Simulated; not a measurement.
**P2Pd: a trial structure relaxed**

Aim: relax P2Pd from this start, structure listed in a database for this formula (C2/c, No. 15), and see where it ends.

Computed with an electronic-structure code (DFT PBE, scalar-relativistic, plane waves, PAW, unless a step's input says otherwise).

### Step 1. The structure to begin with

It takes space group C2/c (No. 15, monoclinic). Conventional cell: a = 6.890 Å, b = 5.857 Å, c = 5.881 Å, α = 90.00°, β = 121.70°, γ = 90.00°. P (site symmetry 1) is surrounded by 2 P at 2.21 to 2.22 Å and 2 Pd at 2.35 Å. Pd (site symmetry -1) is surrounded by 4 P at 2.35 Å.

Structure file:

```cif
data_structure
_symmetry_space_group_name_H-M 'C2/c'
_symmetry_Int_Tables_number 15
_cell_length_a 6.8900
_cell_length_b 5.8575
_cell_length_c 5.8812
_cell_angle_alpha 90.000
_cell_angle_beta 121.704
_cell_angle_gamma 90.000
_cell_volume 201.93
loop_
_atom_site_label
_atom_site_type_symbol
_atom_site_symmetry_multiplicity
_atom_site_Wyckoff_symbol
_atom_site_fract_x
_atom_site_fract_y
_atom_site_fract_z
_atom_site_occupancy
P1 P 8 f 0.68585 0.62455 0.33399 1
Pd1 Pd 4 c 0.75000 0.25000 0.50000 1
```

### Step 2. Probe: one point at the start

input.yaml

```yaml
crystal:
  lattice:
    - [3.4450072715, -2.9287274359, 0.0]
    - [3.4450072715, 2.9287274359, 0.0]
    - [-3.0907683712, 0.0, 5.0035173896]
  atoms:
    - { symbol: P, position: [0.06130202, 0.31039852, 0.33398822] }
    - { symbol: P, position: [0.68960148, 0.93869798, 0.16601178] }
    - { symbol: P, position: [0.31039852, 0.06130202, 0.83398822] }
    - { symbol: P, position: [0.93869798, 0.68960148, 0.66601178] }
    - { symbol: Pd, position: [0.5, 0.0, 0.5] }
    - { symbol: Pd, position: [0.0, 0.5, 0.0] }
basis:
  ecutwfc: 420
kpoints:
  mp_grid: { grid: [4, 4, 4] }
hamiltonian:
  xc: pbe
scf:
  occupations: { method: gaussian, width: 0.1 }
  lower_state_search: "off"
output:
  forces: true
  stress: true
  eigenvalues: true
```

On the command line:

```
> dft run input.yaml --threads 1 --pin off --max-ram 2560MiB --backend cpu --events-out ev --progress --plain --runs-dir out
```

The program printed, shortened:

```text
[...]
SCF converged after 7 iterations
Free energy (F): -16971.186327 eV
[...]
E sigma→0 (E₀):  -16971.186327 eV
Fermi energy:    11.720790 eV
[...]
--- Forces (eV/Å), atoms counted from 1 ---
  atom   1  P      0.14492916    -0.07329551    -0.05678878
  atom   2  P     -0.14492916    -0.07329551     0.05678878
  atom   3  P      0.14492916     0.07329551    -0.05678878
  atom   4  P     -0.14492916     0.07329551     0.05678878
  atom   5  Pd    -0.00000000     0.00000000     0.00000000
  atom   6  Pd     0.00000000     0.00000000     0.00000000
[...]
--- Stress (GPa, compression-positive) ---
        2.267768       0.000000      -0.359746
        0.000000       2.535844       0.000000
       -0.359748       0.000000       2.222151
  P = ⅓ Tr σ = 2.3419 GPa (23.419 kbar)
--- Band table (eV; the first three rows and the last of 24) ---
[...]
```

Run time: 4.3 s. Hardware: 1 thread of Arm Neoverse V2, shared host; peak memory 0.36 GiB.

Read-out: pressure 2.3 GPa, largest force 0.17 eV/Å, gap on this mesh 0.75 eV. The gap decides the next run's mesh: 8×8×6 points and a smearing of 0.02 eV.

### Step 3. Relaxing cell and atoms

Changes to input.yaml since step 2:

```diff
@@ -15,3 +15,3 @@
 kpoints:
-  mp_grid: { grid: [4, 4, 4] }
+  mp_grid: { grid: [8, 8, 6] }
 hamiltonian:
@@ -19,4 +19,3 @@
 scf:
-  occupations: { method: gaussian, width: 0.1 }
-  lower_state_search: "off"
+  occupations: { method: gaussian, width: 0.02 }
 output:
@@ -25 +24,6 @@
   eigenvalues: true
+relax:
+  adjacent_minimum: "off"
+  f_tol: 0.01
+  max_steps: 80
+  cell: { stress_tol: 0.05 }
```

On the command line:

```
> dft run input.yaml --threads 1 --pin off --max-ram 2560MiB --backend cpu --events-out ev --progress --plain --runs-dir out
```

The program printed:

```text
Warning: RAYON_NUM_THREADS=1 ignored (pool sized by the plan → 1); use --threads N
Engine: dft, aarch64-unknown-linux-gnu
Pseudopotentials: kind: paw
Pseudopotential: P, paw, valence charge 5, recommended cutoff 420 eV (normal), P.paw
Pseudopotential: Pd, paw, valence charge 18, recommended cutoff 420 eV (normal), Pd.paw
Functional definition: PBE
  parameter kappa = 0.804
  parameter beta = 0.06672455060314922
  exchange = pbe_x(kappa = kappa, mu = beta*pi^2/3)
  correlation = pbe_c(beta = beta)
Crystal: 6 atoms, lattice volume = 100.966 Å³
Basis set: ecut = 420 eV, 1979 PW (Γ), exchange–correlation on 64×64×80 points (8 copies of the dense FFT grid, shifted against one another)
Bands: 34, of which v1, the nominal top of the filled ones, is band 28 counted from 1 (27 counted from 0)
Symmetry: 4 space group operations
Space group: C2/c (ITA 15), of the structure as read, at distance tolerance 4.7e-5 Å
k-points: 114 of 384
Non-local potential: P, projectors of the file, l = 0: 2, l = 1: 2, l = 2: 2
Non-local potential: Pd, projectors of the file, l = 0: 2, l = 1: 2, l = 2: 2, l = 3: 1
PAW form: soft (Blöchl's): semilocal exchange-correlation on the pseudo side does not see the compensation charge
PAW one-centre angular grid: P, 110 points (default); XC on 64 Gauss nodes
PAW one-centre angular grid: Pd, 590 points (default); XC on 64 Gauss nodes
Initial density: superposition of atomic densities (neutral atoms: chi_scale 0, normalization atom), corrected by the library's trained network
Initial wavefunctions: pseudopotential atomic-orbital guess
Functional: x = pbe(κ = 0.804, μ = 0.2195149727645171), c = pbe(β = 0.06672455060314922)
SCF iter   1: F=—  HF=-16971.181699 eV  |F-HF|=—  |Δ(HF+E_count)|=         —  Δρ=4.30e-3  dr2=6.37e-3  ethr=1.77e-3  ⟨swp⟩=8.8  Hψ=19348  notcnv=0  defer=2
preconditioner: auto → Resta (q_TF=auto, 2.473 Å⁻¹)  ε∞=9.7  [insulator: Δε(μ)=0.438 eV  Ē_g=7.940 eV  σ=0.020 eV  W_gap=1.00  n_scr=26 (ndim 8)  ℏωp=23.4 eV  f_vac=0.000  D(μ)=0.00/eV (n_scr^D=0)  ε∞_Penn≈9.7]
SCF iter   2: F=—  HF=-16971.178268 eV  |F-HF|=—  |Δ(HF+E_count)|=   3.43e-3  Δρ=2.21e-3  dr2=2.05e-3  ethr=1.14e-5  ⟨swp⟩=3.1  Hψ=7946  notcnv=0  defer=169
SCF iter   3: F=—  HF=-16971.178221 eV  |F-HF|=—  |Δ(HF+E_count)|=   4.70e-5  Δρ=4.37e-4  dr2=2.24e-4  ethr=3.66e-6  ⟨swp⟩=2.1  Hψ=6950  notcnv=0  defer=169
SCF iter   4: F=—  HF=-16971.178202 eV  |F-HF|=—  |Δ(HF+E_count)|=   1.86e-5  Δρ=1.52e-4  dr2=3.16e-5  ethr=4.01e-7  ⟨swp⟩=2.3  Hψ=5145  notcnv=0  defer=169
SCF iter   5: F=—  HF=-16971.178206 eV  |F-HF|=—  |Δ(HF+E_count)|=   4.27e-6  Δρ=5.09e-5  dr2=3.26e-6  ethr=5.64e-8  ⟨swp⟩=2.0  Hψ=5701  notcnv=0  defer=169
SCF iter   6: F=—  HF=-16971.178207 eV  |F-HF|=—  |Δ(HF+E_count)|=   3.52e-7  Δρ=1.22e-5  dr2=1.39e-7  ethr=5.81e-9  ⟨swp⟩=2.1  Hψ=5518  notcnv=0  defer=169
SCF iter   7: F=-16971.178207 eV  HF=-16971.178207 eV  |F-HF|=6.13e-9  |Δ(HF+E_count)|=   1.76e-7  Δρ=2.30e-6  dr2=6.59e-9  ethr=1.79e-10  ⟨swp⟩=10.3  Hψ=18069  notcnv=0
SCF 1 converged in 7 iterations: F = -16971.178207 eV  dr2 = 6.59e-9
relax step   1: F+E_penalty+E_count = -16971.17820699 eV  Δ(F+E_penalty+E_count) = +0.000e0 eV  max|allowed force component| = 1.510e-1 eV/Å  Δτ_max = 0.0000 Å  P = +2.354 GPa  Ω = 100.966 Å³  (7 SCF iters, dr2 threshold 1.00e-7 eV, accepted)
Crystal: 6 atoms, lattice volume = 102.494 Å³
Basis set: ecut = 420 eV, 2011 PW (Γ), exchange–correlation on 64×64×80 points (8 copies of the dense FFT grid, shifted against one another)
Initial density: handed on by an earlier stage of this run
Initial wavefunctions: those handed on with the density
iter 1 solved again at ethr=2.38e-5 eV; its pass at ethr=3.10e-3 eV (dr2=1.33e-2 eV) is discarded
SCF iter   1: F=—  HF=-16971.194224 eV  |F-HF|=—  |Δ(HF+E_count)|=         —  Δρ=2.70e-3  dr2=1.37e-2  ethr=2.38e-5  ⟨swp⟩=2.2  Hψ=20900  notcnv=0
preconditioner: auto → Resta (q_TF=auto, 2.467 Å⁻¹)  ε∞=9.7  [insulator: Δε(μ)=0.465 eV  Ē_g=7.861 eV  σ=0.020 eV  W_gap=1.00  n_scr=26 (ndim 8)  ℏωp=23.2 eV  f_vac=0.000  D(μ)=0.00/eV (n_scr^D=0)  ε∞_Penn≈9.7]
SCF iter   2: F=—  HF=-16971.192161 eV  |F-HF|=—  |Δ(HF+E_count)|=   2.06e-3  Δρ=1.13e-3  dr2=2.68e-3  ethr=2.38e-5  ⟨swp⟩=2.0  Hψ=4456  notcnv=0
SCF iter   3: F=—  HF=-16971.191589 eV  |F-HF|=—  |Δ(HF+E_count)|=   5.72e-4  Δρ=2.87e-4  dr2=1.73e-4  ethr=4.79e-6  ⟨swp⟩=2.6  Hψ=5875  notcnv=0
SCF iter   4: F=—  HF=-16971.191549 eV  |F-HF|=—  |Δ(HF+E_count)|=   4.00e-5  Δρ=5.29e-5  dr2=3.28e-6  ethr=3.09e-7  ⟨swp⟩=2.1  Hψ=5736  notcnv=0
iter 5 did not close the SCF: its close was put off for the readings that it lacked (scf_convergence_deferred on its scf_iter line)
SCF iter   5: F=-16971.191549 eV  HF=-16971.191549 eV  |F-HF|=4.50e-8  |Δ(HF+E_count)|=   1.33e-7  Δρ=1.30e-5  dr2=1.64e-7  ethr=5.85e-9  ⟨swp⟩=2.1  Hψ=6220  notcnv=0
SCF iter   6: F=-16971.191549 eV  HF=-16971.191549 eV  |F-HF|=1.04e-9  |Δ(HF+E_count)|=   6.71e-8  Δρ=2.74e-6  dr2=1.05e-8  ethr=2.93e-10  ⟨swp⟩=4.8  Hψ=17355  notcnv=0
SCF 2 converged in 6 iterations: F = -16971.191549 eV  dr2 = 1.05e-8
relax step   2: F+E_penalty+E_count = -16971.19154895 eV  Δ(F+E_penalty+E_count) = -1.334e-2 eV  max|allowed force component| = 7.947e-2 eV/Å  Δτ_max = 0.0024 Å  P = +0.426 GPa  Ω = 102.494 Å³  energy of the carried Pulay correction = -4.467e-4 eV  (6 SCF iters, dr2 threshold 6.00e-7 eV, accepted)
Crystal: 6 atoms, lattice volume = 102.756 Å³
iter 1 solved again at ethr=6.71e-7 eV; its pass at ethr=3.10e-3 eV (dr2=3.76e-4 eV) is discarded
SCF iter   1: F=—  HF=-16971.192796 eV  |F-HF|=—  |Δ(HF+E_count)|=         —  Δρ=5.72e-4  dr2=4.31e-4  ethr=6.71e-7  ⟨swp⟩=3.0  Hψ=19939  notcnv=0
preconditioner: auto → Resta (q_TF=auto, 2.466 Å⁻¹)  ε∞=9.8  [insulator: Δε(μ)=0.442 eV  Ē_g=7.826 eV  σ=0.020 eV  W_gap=1.00  n_scr=26 (ndim 8)  ℏωp=23.2 eV  f_vac=0.000  D(μ)=0.00/eV (n_scr^D=0)  ε∞_Penn≈9.8]
SCF iter   2: F=—  HF=-16971.192739 eV  |F-HF|=—  |Δ(HF+E_count)|=   5.62e-5  Δρ=2.91e-4  dr2=1.06e-4  ethr=6.71e-7  ⟨swp⟩=1.2  Hψ=3971  notcnv=0
SCF iter   3: F=—  HF=-16971.192718 eV  |F-HF|=—  |Δ(HF+E_count)|=   2.18e-5  Δρ=6.76e-5  dr2=7.35e-6  ethr=1.89e-7  ⟨swp⟩=2.8  Hψ=6127  notcnv=0
iter 4 did not close the SCF: its close was put off for the readings that it lacked (scf_convergence_deferred on its scf_iter line)
SCF iter   4: F=-16971.192716 eV  HF=-16971.192716 eV  |F-HF|=1.04e-8  |Δ(HF+E_count)|=   1.23e-6  Δρ=1.53e-5  dr2=2.96e-7  ethr=1.31e-8  ⟨swp⟩=2.3  Hψ=5597  notcnv=0
iter 5 did not close the SCF: its close was put off for the readings that it lacked (scf_convergence_deferred on its scf_iter line)
SCF iter   5: F=-16971.192716 eV  HF=-16971.192716 eV  |F-HF|=1.06e-8  |Δ(HF+E_count)|=   4.22e-8  Δρ=4.17e-6  dr2=2.13e-8  ethr=5.28e-10  ⟨swp⟩=2.0  Hψ=6211  notcnv=0
SCF iter   6: F=-16971.192716 eV  HF=-16971.192716 eV  |F-HF|=7.97e-10  |Δ(HF+E_count)|=   1.36e-8  Δρ=1.03e-6  dr2=1.92e-9  ethr=3.80e-11  ⟨swp⟩=3.1  Hψ=15531  notcnv=0
SCF 3 converged in 6 iterations: F = -16971.192716 eV  dr2 = 1.92e-9
relax step   3: F+E_penalty+E_count = -16971.19271641 eV  Δ(F+E_penalty+E_count) = -1.167e-3 eV  max|allowed force component| = 9.651e-3 eV/Å  Δτ_max = 0.0042 Å  P = +0.013 GPa  Ω = 102.756 Å³  energy of the carried Pulay correction = -5.227e-4 eV  (6 SCF iters, dr2 threshold 6.00e-7 eV, accepted)
Crystal: 6 atoms, lattice volume = 102.814 Å³
iter 1 solved again at ethr=6.58e-8 eV; its pass at ethr=3.10e-3 eV (dr2=3.68e-5 eV) is discarded
SCF iter   1: F=—  HF=-16971.192781 eV  |F-HF|=—  |Δ(HF+E_count)|=         —  Δρ=1.78e-4  dr2=3.25e-5  ethr=6.58e-8  ⟨swp⟩=3.0  Hψ=20264  notcnv=0
preconditioner: auto → Resta (q_TF=auto, 2.466 Å⁻¹)  ε∞=9.8  [insulator: Δε(μ)=0.449 eV  Ē_g=7.821 eV  σ=0.020 eV  W_gap=1.00  n_scr=26 (ndim 8)  ℏωp=23.2 eV  f_vac=0.000  D(μ)=0.00/eV (n_scr^D=0)  ε∞_Penn≈9.8]
SCF iter   2: F=—  HF=-16971.192780 eV  |F-HF|=—  |Δ(HF+E_count)|=   8.49e-7  Δρ=9.49e-5  dr2=9.28e-6  ethr=5.80e-8  ⟨swp⟩=1.1  Hψ=4029  notcnv=0
SCF iter   3: F=—  HF=-16971.192779 eV  |F-HF|=—  |Δ(HF+E_count)|=   1.38e-6  Δρ=1.10e-5  dr2=1.18e-7  ethr=1.66e-8  ⟨swp⟩=2.1  Hψ=5925  notcnv=0
iter 4 did not close the SCF: its close was put off for the readings that it lacked (scf_convergence_deferred on its scf_iter line)
SCF iter   4: F=-16971.192779 eV  HF=-16971.192779 eV  |F-HF|=4.04e-9  |Δ(HF+E_count)|=   1.37e-8  Δρ=3.31e-6  dr2=8.13e-9  ethr=2.10e-10  ⟨swp⟩=2.1  Hψ=6121  notcnv=0
iter 5 did not close the SCF: its close was put off for the readings that it lacked (scf_convergence_deferred on its scf_iter line)
SCF iter   5: F=-16971.192779 eV  HF=-16971.192779 eV  |F-HF|=1.89e-10  |Δ(HF+E_count)|=   4.92e-9  Δρ=5.70e-7  dr2=3.19e-10  ethr=1.45e-11  ⟨swp⟩=2.0  Hψ=5940  notcnv=0
SCF iter   6: F=-16971.192779 eV  HF=-16971.192779 eV  |F-HF|=0.00e0  |Δ(HF+E_count)|=  2.33e-10  Δρ=1.36e-7  dr2=2.88e-11  ethr=1.00e-12  ⟨swp⟩=2.9  Hψ=12916  notcnv=0
SCF 4 converged in 6 iterations: F = -16971.192779 eV  dr2 = 2.88e-11
relax step   4: F+E_penalty+E_count = -16971.19277892 eV  Δ(F+E_penalty+E_count) = -6.251e-5 eV  max|allowed force component| = 2.428e-3 eV/Å  Δτ_max = 0.0011 Å  P = -0.023 GPa  Ω = 102.814 Å³  energy of the carried Pulay correction = -5.393e-4 eV  (6 SCF iters, dr2 threshold 4.37e-8 eV, accepted)
Initial wavefunctions: pseudopotential atomic-orbital guess (no wavefunctions were taken with the density)
iter 1 solved again at ethr=3.08e-7 eV; its pass at ethr=3.10e-3 eV (dr2=1.73e-4 eV) is discarded
SCF iter   1: F=—  HF=-16971.193154 eV  |F-HF|=—  |Δ(HF+E_count)|=         —  Δρ=1.33e-4  dr2=5.20e-7  ethr=3.08e-7  ⟨swp⟩=4.0  Hψ=30617  notcnv=0
preconditioner: auto → Resta (q_TF=auto, 2.466 Å⁻¹)  ε∞=9.8  [insulator: Δε(μ)=0.449 eV  Ē_g=7.820 eV  σ=0.020 eV  W_gap=1.00  n_scr=26 (ndim 8)  ℏωp=23.2 eV  f_vac=0.000  D(μ)=0.00/eV (n_scr^D=0)  ε∞_Penn≈9.8]
SCF iter   2: F=—  HF=-16971.193276 eV  |F-HF|=—  |Δ(HF+E_count)|=   1.22e-4  Δρ=6.75e-5  dr2=1.33e-7  ethr=9.28e-10  ⟨swp⟩=3.2  Hψ=7224  notcnv=0
SCF iter   3: F=—  HF=-16971.193317 eV  |F-HF|=—  |Δ(HF+E_count)|=   4.08e-5  Δρ=3.04e-6  dr2=1.37e-9  ethr=2.37e-10  ⟨swp⟩=2.3  Hψ=7129  notcnv=0
SCF iter   4: F=—  HF=-16971.193317 eV  |F-HF|=—  |Δ(HF+E_count)|=   6.63e-8  Δρ=5.99e-7  dr2=1.56e-10  ethr=2.44e-12  ⟨swp⟩=2.5  Hψ=5584  notcnv=0
iter 5 did not close the SCF: its close was put off for the readings that it lacked (scf_convergence_deferred on its scf_iter line)
SCF iter   5: F=-16971.193317 eV  HF=-16971.193317 eV  |F-HF|=0.00e0  |Δ(HF+E_count)|=   1.41e-9  Δρ=6.31e-8  dr2=7.02e-12  ethr=1.00e-12  ⟨swp⟩=1.0  Hψ=3879  notcnv=0
SCF iter   6: F=-16971.193317 eV  HF=-16971.193317 eV  |F-HF|=3.64e-12  |Δ(HF+E_count)|=    0.00e0  Δρ=1.97e-8  dr2=4.13e-13  ethr=1.00e-12  ⟨swp⟩=5.0  Hψ=16121  notcnv=0
SCF 5 converged in 6 iterations: F = -16971.193317 eV  dr2 = 4.13e-13
relax step   5: F+E_penalty+E_count = -16971.19331699 eV  Δ(F+E_penalty+E_count) = -5.381e-4 eV  max|allowed force component| = 2.427e-3 eV/Å  Δτ_max = 0.0000 Å  P = -0.021 GPa  Ω = 102.814 Å³  stress off target by 4.24e-2 GPa  SCF on the basis re-selected at this cell (its energy is not comparable with the rows above)  (6 SCF iters)
basis re-selected at this cell: Δ(F+E_penalty+E_count) = -5.381e-4 eV, ΔP = +0.002 GPa vs the last step (what re-selecting the basis moved, of the pressure what is left beyond the Pulay correction that the steps carried, after the strain that the cell walked since its last selection, with what the two solves' SCF thresholds leave and, on support functions, any second-order correction that the steps lacked; it is no measure of the basis error at this ecutwfc). This SCF's stress stands 4.24e-2 GPa from its target on what of the cell is left free (relax.cell.stress_tol is 5.00e-2 GPa) and its largest allowed force component is 2.43e-3 eV/Å (relax.f_tol is 1.00e-2 eV/Å): within both
SCF converged after 6 iterations
Free energy (F): -16971.193317 eV
Harris-Foulkes:  -16971.193317 eV  (|F-HF|=3.64e-12)
Internal energy: -16971.193317 eV  (E = F + TS)
E sigma→0 (E₀):  -16971.193317 eV
Fermi energy:    11.336422 eV
--- Per-component energies (eV) ---
  E_band       = -517.201872
  E_kinetic    = 1310.912341
  E_local      = -5941.422865  (includes V_loc(G=0)·N_el)
  E_nonlocal   = 564.320874
  E_hartree    = 2452.944693
  E_xc         = -585.803456
  E_vxc        = -669.765955  (∫ρ·V_xc dr)
  E_paw        = -9776.229567  (= ΣΔE_a)
  E_vpaw       = -687.136060  (= ΣTr[D̂ρ^β])
  E_aug_tail   = 0.000424  (compensation charges beyond the density's cutoff)
  E_ewald      = -4995.915761
  E_smearing   = -0.000000  (= −TS)
  E_closure    = -0.000000  (closes the sum)
  Σ components = -16971.193317   (vs F -16971.193317, Δ=0.00e0)
--- Forces (eV/Å), atoms counted from 1 ---
  atom   1  P      0.00242660     0.00015079    -0.00055983
  atom   2  P     -0.00242660     0.00015079     0.00055983
  atom   3  P      0.00242660    -0.00015079    -0.00055983
  atom   4  P     -0.00242660    -0.00015079     0.00055983
  atom   5  Pd     0.00000000     0.00000000     0.00000000
  atom   6  Pd     0.00000000     0.00000000    -0.00000000
  max |Σ_I F_I| component: 2.52e-29 eV/Å
--- Stress (GPa, compression-positive) ---
       -0.024914       0.000000      -0.019690
        0.000000      -0.042402       0.000000
       -0.019690       0.000000       0.002854
  P = ⅓ Tr σ = -0.0215 GPa (-0.215 kbar)
--- Band table (eV; the first three rows and the last of 114) ---
  k-point 0: bands = ["-73.7006", "-73.6983", "-39.6538", "-39.6505", "-39.6224", "-39.6207", "-39.0178", "-38.9805", "-3.1419", "0.5553", "0.5648", "3.9733", "4.6335", "5.3041", "6.3780", "6.5641", "7.0734", "7.0945", "7.5064", "7.6553", "7.9998", "8.0191", "8.0270", "8.0446", "8.7202", "8.7798", "9.7604", "10.9809", "12.2434", "13.3576", "13.6365", "15.0971", "15.4014", "15.5068"]
  k-point 1: bands = ["-73.7004", "-73.6984", "-39.6536", "-39.6508", "-39.6223", "-39.6208", "-39.0153", "-38.9830", "-3.0122", "-0.3332", "1.3281", "3.6896", "4.9125", "5.3882", "6.2542", "6.5855", "6.7618", "7.2316", "7.3486", "7.7026", "7.9322", "7.9922", "8.6231", "8.6341", "8.6691", "8.7536", "9.5870", "10.5985", "12.1474", "13.5418", "13.8988", "14.4009", "15.3963", "15.5344"]
  k-point 2: bands = ["-73.7000", "-73.6989", "-39.6530", "-39.6513", "-39.6220", "-39.6212", "-39.0085", "-38.9899", "-2.6306", "-1.2312", "1.9517", "3.1201", "5.5679", "5.5695", "5.9630", "6.2745", "6.8431", "7.0500", "7.5747", "7.8085", "8.0758", "8.2864", "8.5146", "8.5712", "9.0080", "9.1763", "9.6808", "10.0452", "12.2624", "13.3620", "13.7730", "14.1527", "14.7924", "15.0338"]
  k-point 113: bands = ["-73.6994", "-73.6994", "-39.6523", "-39.6523", "-39.6217", "-39.6217", "-38.9994", "-38.9994", "-1.5297", "-1.5297", "1.8666", "1.8666", "4.6000", "4.6000", "6.0488", "6.0488", "7.1791", "7.1791", "7.7007", "7.7007", "8.4971", "8.4971", "8.7478", "8.7478", "9.2171", "9.2171", "9.5535", "9.5535", "13.5543", "13.5543", "15.3610", "15.3610", "15.7446", "15.7446"]
--- Relaxed structure (4 steps of the walk, 4 accepted, 1 SCFs on fresh bases) ---
  F+E_penalty+E_count = -16971.19331699 eV   max|allowed force component| = 2.427e-3 eV/Å   (the final SCF, on the basis selected at the relaxed cell)
  cell:  # Å, volume = 102.8136 Å³
    - [3.471542089272349, -2.9461862679539017, 0.0015135112732649867]
    - [3.471542089272349, 2.9461862679539017, 0.0015135112732649933]
    - [-3.112376481042619, 5.203685059211374e-18, 5.024822094314787]
  atoms:
    - { symbol: P, position: [0.06229055729790203, 0.30983826379935364, 0.33344577169825235] }
    - { symbol: P, position: [0.6901617362006465, 0.937709442702098, 0.1665542283017477] }
    - { symbol: P, position: [0.30983826379935364, 0.06229055729790206, 0.8334457716982524] }
    - { symbol: P, position: [0.937709442702098, 0.6901617362006464, 0.6665542283017478] }
    - { symbol: Pd, position: [0.5000000000000001, -2.7755575615628914e-17, 0.5000000000000001] }
    - { symbol: Pd, position: [-4.595661958622932e-17, 0.5000000000000001, 0.0] }
```

Wall time 1.8 min (1 thread of Arm Neoverse V2, shared host); peak memory 0.55 GiB.

Relaxation path:

```
step  energy from step 1 (eV/cell)  largest force component (eV/Å)  pressure (GPa)  volume (Å³)
   1                        0.0000                          0.1510            2.35       100.97
   2                       -0.0133                          0.0795            0.43       102.49
   3                       -0.0145                          0.0097            0.01       102.76
   4                       -0.0146                          0.0024           -0.02       102.81
   5                       -0.0151                          0.0024           -0.02       102.81
```

Step 1 is the start. Step 5 repeats the geometry before it on a plane-wave basis chosen anew for that cell, so its energy need not be comparable with the rows above.

Lengths and angles in the start's conventional setting:

|  | before | after | change |
| --- | --- | --- | --- |
| a (Å) | 6.890 | 6.943 | +0.8 % |
| b (Å) | 5.857 | 5.892 | +0.6 % |
| c (Å) | 5.881 | 5.911 | +0.5 % |
| β (°) | 121.70 | 121.75 | 0.0 % |
| volume (Å³/atom) | 16.83 | 17.14 | +1.8 % |
| shortest distance (Å) | 2.208 | 2.229 | +0.9 % |
| space group (0.01 Å) | C2/c | C2/c | same |

Forces and stress were held to the start's 4 operations: a distortion of lower symmetry was not tested.

(Continued in part 2 of 2.)
